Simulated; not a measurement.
**WSiH2 (septet): correlated methods under varied settings**

What do other methods and options give for WSiH2 (septet) at this geometry, and how long do they take?

Program: an electronic-structure code, Gaussian basis. Level of theory: the settings change from run to run. These are calculated values, not measurements.

17 further runs of the same task are left out: 6 that didn't finish, 11 set aside as unsound or not needed.

### 1 What is computed

The geometry is a PBE0/def2-TZVP stationary point (not a proven minimum). No spin-orbit coupling is included. Elements past krypton take def2 core potentials.

4 atoms, charge 0, spin multiplicity 7.

Atoms are counted from 1 here; the program's logs count them from 0.

Bond lengths: W1–Si2 2.515 Å, Si2–H3 1.489 Å, Si2–H4 1.489 Å. Angles: W1–Si2–H3 124.8°, W1–Si2–H4 124.8°, H3–Si2–H4 110.4°.

### 2 MP2 on ROHF/def2-SVP

Contents of in.yaml:

```yaml
crystal:
  periodic: [false, false, false]
  atoms:
    - {symbol: W, position_ang: [0.000000, 0.000000, 0.361868]}
    - {symbol: Si, position_ang: [0.000000, 0.000000, -2.153135]}
    - {symbol: H, position_ang: [0.000000, -1.223003, -3.003086]}
    - {symbol: H, position_ang: [0.000000, 1.223003, -3.003086]}
basis:
  gaussian: {orbitals: def2-SVP, fitting: {mean_field: def2-universal-jkfit}, point_charges: [{charge: -0.50, position_ang: [3.115, -0.752, -0.807]}]}
magnetization: {spin_polarized: false, initial_magnetization: 6}
correlation: {method: mp2, electrons: outside_noble_gas}
```

The run is started by

```console
> dft run in.yaml --threads 1 --pin off --events-out ev --progress --plain --max-ram 2393MiB
```

Output:

```text
Functional definition: HF
  name "HF"
  cite "Fock, Z. Phys. 61, 126 (1930) doi:10.1007/BF01340294"
  parent pbe
  exchange = exact_x
  correlation = 0
391 factors; integrals over basis functions are off by at most 3.5e-1 eV
mean field evaluation 1: about -9693.8017 eV, gradient 1.1e1 eV
mean field evaluation 2: about -9695.0748 eV, gradient 8.3e0 eV
mean field evaluation 4: about -9695.3914 eV, gradient 8.3e-1 eV
mean field evaluation 8: about -9695.4038 eV, gradient 4.5e-4 eV
mean field evaluation 16: about -9695.3801 eV, gradient 1.5e0 eV
mean field evaluation 32: about -9694.2890 eV, gradient 2.0e0 eV
mean field evaluation 64: about -9695.3657 eV, gradient 4.3e-1 eV
mean field -9695.40378562 eV, -356.2995173409 hartree, gradient 2.4e-6 eV, S^2 12.000000; 11 other end points of the search recorded, 0 dependent functions left out
mean field evaluation 96: about -9695.5853 eV, gradient 1.4e0 eV
mean field evaluation 128: about -9695.3244 eV, gradient 5.4e0 eV
9 core orbitals not correlated: weight in the atoms' cores, before any rotation towards them, 1.000 or more for the frozen orbitals, at most 0.000 for the correlated occupied ones
reference -9695.40378562 eV, -356.2995173409 hartree; 9, 3 occupied and 42, 48 virtual orbitals, 391 factors
second order -4.35911083 eV of doubles, -0.04989490 eV of singles
Total energy: -9699.81279136 eV, -356.4615453132 hartree
```

It took 3.5 s on 1 thread of Arm Neoverse V2, shared host.

### 3 MP2 on ROHF/def2-SVP

in.yaml, as its differences from that of step 2:

```diff
@@ -8,3 +8,3 @@
 basis:
-  gaussian: {orbitals: def2-SVP, fitting: {mean_field: def2-universal-jkfit}, point_charges: [{charge: -0.50, position_ang: [3.115, -0.752, -0.807]}]}
+  gaussian: {orbitals: def2-SVP}
 magnetization: {spin_polarized: false, initial_magnetization: 6}
```

Same command.

Output, shortened:

```text
Functional definition: HF
  name "HF"
  cite "Fock, Z. Phys. 61, 126 (1930) doi:10.1007/BF01340294"
  parent pbe
[...]
587 factors; integrals over basis functions are off by at most 1.2e-3 eV
[...]
mean field -9695.34098869 eV, -356.2972095962 hartree, gradient 4.1e-6 eV, S^2 12.000000; 13 other end points of the search recorded, 0 dependent functions left out
[...]
9 core orbitals not correlated: weight in the atoms' cores, before any rotation towards them, 1.000 or more for the frozen orbitals, at most 0.000 for the correlated occupied ones
reference -9695.34098869 eV, -356.2972095962 hartree; 9, 3 occupied and 42, 48 virtual orbitals, 587 factors
second order -4.37730440 eV of doubles, -0.04935561 eV of singles
Total energy: -9699.76764870 eV, -356.4598863509 hartree
```

Wall time 3 s (1 thread of Arm Neoverse V2, shared host).

### 4 HF/def2-SVP

in.yaml, as its differences from that of step 3:

```diff
@@ -9,3 +9,4 @@
   gaussian: {orbitals: def2-SVP}
-magnetization: {spin_polarized: false, initial_magnetization: 6}
-correlation: {method: mp2, electrons: outside_noble_gas}
+magnetization: {spin_polarized: true, initial_magnetization: 6}
+hamiltonian: {xc: hf}
+output: {forces: true, orbitals: {seedname: orbitals}}
```

Same command.

Output, shortened:

```text
Functional definition: HF
  name "HF"
  cite "Fock, Z. Phys. 61, 126 (1930) doi:10.1007/BF01340294"
  parent pbe
[...]
587 factors; integrals over basis functions are off by at most 1.2e-3 eV
[...]
mean field -9695.54887582 eV, -356.3048493071 hartree, gradient 1.6e-5 eV, S^2 12.027175; 3 other end points of the search recorded, 0 dependent functions left out
[...]
reference -9695.54887582 eV, -356.3048493071 hartree; 18, 12 occupied and 42, 48 virtual orbitals, 587 factors
Total energy: -9695.54887582 eV, -356.3048493071 hartree
Atom 0 at     0.000000     0.000000     0.361868 Å, force    -0.000000     0.000000     0.851497 eV/Å
Atom 1 at     0.000000     0.000000    -2.153135 Å, force     0.000000    -0.000000    -0.787459 eV/Å
Atom 2 at     0.000000    -1.223003    -3.003086 Å, force     0.000000     0.078257    -0.032019 eV/Å
Atom 3 at     0.000000     1.223003    -3.003086 Å, force     0.000000    -0.078257    -0.032019 eV/Å
Dipole moment:    -0.000000     0.000000     0.794343 e Å
```

Wall time 1.5 s (1 thread of Arm Neoverse V2, shared host).

From the report: ⟨S²⟩ of the determinant 12.027 (pure septet: 12.00).

### 5 CCSD on ROHF/def2-SVP

in.yaml, as its differences from that of step 4:

```diff
@@ -9,4 +9,4 @@
   gaussian: {orbitals: def2-SVP}
-magnetization: {spin_polarized: true, initial_magnetization: 6}
-hamiltonian: {xc: hf}
-output: {forces: true, orbitals: {seedname: orbitals}}
+magnetization: {spin_polarized: false, initial_magnetization: 6}
+correlation: {method: ccsd, electrons: outside_noble_gas}
+output: {forces: true}
```

The command is unchanged.

Output, shortened:

```text
Functional definition: HF
  name "HF"
  cite "Fock, Z. Phys. 61, 126 (1930) doi:10.1007/BF01340294"
  parent pbe
[...]
587 factors; integrals over basis functions are off by at most 1.2e-3 eV
[...]
mean field -9695.34098869 eV, -356.2972095962 hartree, gradient 4.1e-6 eV, S^2 12.000000; 21 other end points of the search recorded, 0 dependent functions left out
[...]
determinant -9695.34098869 eV, -356.2972095962 hartree, with singles and doubles -9700.61188050 eV, -356.4909112974 hartree
determinant -9694.86094158 eV, -356.2795681902 hartree, with singles and doubles -9700.09607122 eV, -356.4719556562 hartree
determinant -9693.84786418 eV, -356.2423382826 hartree, with singles and doubles -9698.77129268 eV, -356.4232709426 hartree
determinant -9693.76801629 eV, -356.2394039268 hartree, with singles and doubles -9698.70447673 eV, -356.4208155017 hartree
[...]
9 core orbitals not correlated: weight in the atoms' cores, before any rotation towards them, 1.000 or more for the frozen orbitals, at most 0.000 for the correlated occupied ones
reference -9695.34098869 eV, -356.2972095962 hartree; 9, 3 occupied and 42, 48 virtual orbitals, 587 factors
second order -4.37730440 eV of doubles, -0.04935561 eV of singles
cycle   1  -5.27299234 eV  change   -7.2e-7 eV  update   3.3e-6
[...]
cycle   5  -5.27299032 eV  change   -1.2e-7 eV  update   2.1e-7
[...]
Total energy: -9700.61397901 eV, -356.4909884163 hartree
Atom 0 at     0.000000     0.000000     0.361868 Å, force    -0.000000     0.000000     0.314687 eV/Å
Atom 1 at     0.000000     0.000000    -2.153135 Å, force     0.000000    -0.000000    -0.322139 eV/Å
Atom 2 at     0.000000    -1.223003    -3.003086 Å, force    -0.000000     0.028115     0.003726 eV/Å
Atom 3 at     0.000000     1.223003    -3.003086 Å, force     0.000000    -0.028115     0.003726 eV/Å
Dipole moment:     0.000000     0.000000     0.639742 e Å
```

Run time: 19 s. Hardware: 1 thread of Arm Neoverse V2, shared host.

From the report: correlation -5.2730 eV; T1 0.029; largest double amplitude 0.04.

### 6 BCCD(T) on UHF/def2-SVP

in.yaml, as its differences from that of step 5:

```diff
@@ -9,4 +9,5 @@
   gaussian: {orbitals: def2-SVP}
-magnetization: {spin_polarized: false, initial_magnetization: 6}
-correlation: {method: ccsd, electrons: outside_noble_gas}
-output: {forces: true}
+magnetization: {spin_polarized: true, initial_magnetization: 6}
+hamiltonian: {pseudopotentials: {relativity: scalar}}
+correlation: {method: bccd_t, electrons: outside_noble_gas, diis_vectors: 4}
+accuracy: high
```

Launched as before.

Output, shortened:

```text
Functional definition: HF
  name "HF"
  cite "Fock, Z. Phys. 61, 126 (1930) doi:10.1007/BF01340294"
  parent pbe
[...]
1200 factors; integrals over basis functions are off by at most 3.7e-9 eV
[...]
mean field -9710.37494547 eV, -356.8496973174 hartree, gradient 2.6e-8 eV, S^2 12.027255; 16 other end points of the search recorded, 0 dependent functions left out
determinant -9710.37494547 eV, -356.8496973174 hartree, with singles and doubles -9715.53608321 eV, -357.0393656310 hartree
determinant -9709.85103715 eV, -356.8304440419 hartree, with singles and doubles -9715.01114666 eV, -357.0200745685 hartree
determinant -9708.88513403 eV, -356.7949477569 hartree, with singles and doubles -9713.69446246 eV, -356.9716873167 hartree
determinant -9708.78929857 eV, -356.7914258685 hartree, with singles and doubles -9713.62127350 eV, -356.9689976723 hartree
[...]
determinant -9706.97078875 eV, -356.7245968653 hartree, with singles and doubles -9711.86531188 eV, -356.9044672728 hartree
determinant -9710.37494547 eV, -356.8496973174 hartree, with singles and doubles -9715.53779586 eV, -357.0394285699 hartree
determinant -9709.85103715 eV, -356.8304440419 hartree, with singles and doubles -9715.01333049 eV, -357.0201548228 hartree
9 core orbitals not correlated: weight in the atoms' cores, before any rotation towards them, 0.999 or more for the frozen orbitals, at most 0.000 for the correlated occupied ones
reference -9710.37494547 eV, -356.8496973174 hartree; 9, 3 occupied and 42, 48 virtual orbitals, 1200 factors
second order -4.32270670 eV of doubles, -0.00000000 eV of singles
cycle   1  -5.15260434 eV  change    1.0e-2 eV  update   6.2e-3
[...]
cycle  27  -5.15220171 eV  change   2.6e-10 eV  update  9.4e-10
perturbative correction -0.16714204 eV, -0.0061423566 hartree
Total energy: -9715.69428921 eV, -357.0451795945 hartree
Relativity: scalar
```

Wall time 30 s (1 thread of Arm Neoverse V2, shared host); peak memory 0.35 GiB.

From the report: ⟨S²⟩ of the determinant 12.027 (pure septet: 12.00); correlation -5.3193 eV; largest double amplitude 0.04.

### 7 BCCD(T) on ROHF/def2-SVP

Contents of in.yaml:

```yaml
crystal:
  periodic: [false, false, false]
  atoms:
    - {symbol: W, position_ang: [0.000000, 0.000000, 0.361868]}
    - {symbol: Si, position_ang: [0.000000, 0.000000, -2.153135]}
    - {symbol: H, position_ang: [0.000000, -1.223003, -3.003086]}
    - {symbol: H, position_ang: [0.000000, 1.223003, -3.003086]}
basis:
  gaussian: {orbitals: def2-SVP}
magnetization: {spin_polarized: false, initial_magnetization: 6}
correlation: {method: bccd_t, electrons: outside_noble_gas, diis_vectors: 12}
output: {forces: true}
```

Same command.

Output, shortened:

```text
Functional definition: HF
  name "HF"
  cite "Fock, Z. Phys. 61, 126 (1930) doi:10.1007/BF01340294"
  parent pbe
[...]
587 factors; integrals over basis functions are off by at most 1.2e-3 eV
[...]
mean field -9695.34098869 eV, -356.2972095962 hartree, gradient 4.1e-6 eV, S^2 12.000000; 21 other end points of the search recorded, 0 dependent functions left out
[...]
determinant -9695.34098869 eV, -356.2972095962 hartree, with singles and doubles -9700.61188050 eV, -356.4909112974 hartree
determinant -9694.86094158 eV, -356.2795681902 hartree, with singles and doubles -9700.09607122 eV, -356.4719556562 hartree
determinant -9693.84786418 eV, -356.2423382826 hartree, with singles and doubles -9698.77129268 eV, -356.4232709426 hartree
determinant -9693.76801629 eV, -356.2394039268 hartree, with singles and doubles -9698.70447673 eV, -356.4208155017 hartree
[...]
9 core orbitals not correlated: weight in the atoms' cores, before any rotation towards them, 1.000 or more for the frozen orbitals, at most 0.000 for the correlated occupied ones
reference -9695.34098869 eV, -356.2972095962 hartree; 9, 3 occupied and 42, 48 virtual orbitals, 587 factors
second order -4.37730440 eV of doubles, -0.04935561 eV of singles
cycle   1  -5.26655820 eV  change    6.4e-3 eV  update   8.5e-3
[...]
cycle  15  -5.26465253 eV  change    9.1e-8 eV  update   1.9e-7
perturbative correction -0.16794642 eV, -0.0061719171 hartree
[...]
Total energy: -9700.77358764 eV, -356.4968539253 hartree
Atom 0 at     0.000000     0.000000     0.361868 Å, force    -0.000000     0.000000     0.309446 eV/Å
Atom 1 at     0.000000     0.000000    -2.153135 Å, force    -0.000000     0.000000    -0.295987 eV/Å
Atom 2 at     0.000000    -1.223003    -3.003086 Å, force    -0.000000     0.004267    -0.006729 eV/Å
Atom 3 at     0.000000     1.223003    -3.003086 Å, force     0.000000    -0.004267    -0.006729 eV/Å
Dipole moment:     0.000000     0.000000     0.609107 e Å
```

Run time: 25 s. Hardware: 1 thread of Arm Neoverse V2, shared host; peak memory 0.32 GiB.

From the report: correlation -5.4326 eV; largest double amplitude 0.04.

### 8 BCCD(T) on UHF/def2-SVP

in.yaml, as its differences from that of step 7:

```diff
@@ -9,4 +9,5 @@
   gaussian: {orbitals: def2-SVP}
-magnetization: {spin_polarized: false, initial_magnetization: 6}
-correlation: {method: bccd_t, electrons: outside_noble_gas, diis_vectors: 12}
+magnetization: {spin_polarized: true, initial_magnetization: 6}
+correlation: {method: bccd_t, electrons: outside_noble_gas}
+accuracy: high
 output: {forces: true}
```

Same command.

Output, shortened:

```text
Functional definition: HF
  name "HF"
  cite "Fock, Z. Phys. 61, 126 (1930) doi:10.1007/BF01340294"
  parent pbe
[...]
1200 factors; integrals over basis functions are off by at most 3.7e-9 eV
[...]
mean field -9695.54891440 eV, -356.3048507251 hartree, gradient 2.5e-8 eV, S^2 12.027175; 16 other end points of the search recorded, 0 dependent functions left out
determinant -9695.54891440 eV, -356.3048507251 hartree, with singles and doubles -9700.70900768 eV, -356.4944806556 hartree
determinant -9695.02196268 eV, -356.2854856067 hartree, with singles and doubles -9700.17952857 eV, -356.4750226572 hartree
determinant -9694.05674385 eV, -356.2500144690 hartree, with singles and doubles -9698.86415248 eV, -356.4266834775 hartree
determinant -9693.96228782 eV, -356.2465432738 hartree, with singles and doubles -9698.79240106 eV, -356.4240466612 hartree
[...]
9 core orbitals not correlated: weight in the atoms' cores, before any rotation towards them, 0.999 or more for the frozen orbitals, at most 0.000 for the correlated occupied ones
reference -9695.54891440 eV, -356.3048507251 hartree; 9, 3 occupied and 42, 48 virtual orbitals, 1200 factors
second order -4.32188649 eV of doubles, -0.00000000 eV of singles
cycle   1  -5.15156321 eV  change    1.0e-2 eV  update   6.2e-3
[...]
cycle  24  -5.15116102 eV  change   9.3e-10 eV  update   1.3e-9
perturbative correction -0.16699794 eV, -0.0061370611 hartree
[...]
Total energy: -9700.86707336 eV, -356.5002894622 hartree
Atom 0 at     0.000000     0.000000     0.361868 Å, force    -0.000000     0.000000     0.322035 eV/Å
Atom 1 at     0.000000     0.000000    -2.153135 Å, force    -0.000000    -0.000000    -0.306645 eV/Å
Atom 2 at     0.000000    -1.223003    -3.003086 Å, force     0.000000     0.004017    -0.007695 eV/Å
Atom 3 at     0.000000     1.223003    -3.003086 Å, force     0.000000    -0.004017    -0.007695 eV/Å
Dipole moment:    -0.000000     0.000000     0.614190 e Å
```

It took 51 s on 1 thread of Arm Neoverse V2, shared host; peak memory 0.58 GiB.

From the report: ⟨S²⟩ of the determinant 12.027 (pure septet: 12.00); correlation -5.3182 eV; largest double amplitude 0.04.

### 9 All runs side by side

```csv
level,correlated,functions,energy (eV),time
MP2 on ROHF/def2-SVP (beside a point charge),outside noble gas,60,-9699.8128,3.5 s
MP2 on ROHF/def2-SVP,outside noble gas,60,-9699.7676,3 s
HF/def2-SVP,,60,-9695.5489,1.5 s
CCSD on ROHF/def2-SVP,outside noble gas,60,-9700.6140,19 s
BCCD(T) on UHF/def2-SVP (relativity set),outside noble gas,60,-9715.6943,30 s
BCCD(T) on ROHF/def2-SVP,outside noble gas,60,-9700.7736,25 s
BCCD(T) on UHF/def2-SVP,outside noble gas,60,-9700.8671,51 s
```

### 10 What came out

| quantity | value |
| --- | --- |
| runs | 7 |
| quickest | HF/def2-SVP, 1.5 s |
| slowest | BCCD(T) on UHF/def2-SVP, 51 s |

What this shows: Total energies in different bases, with other cores or another treatment of relativity can't be set against each other. BCCD(T) on UHF/def2-SVP took 34 times as long as HF/def2-SVP; the jobs differ in more than the method.
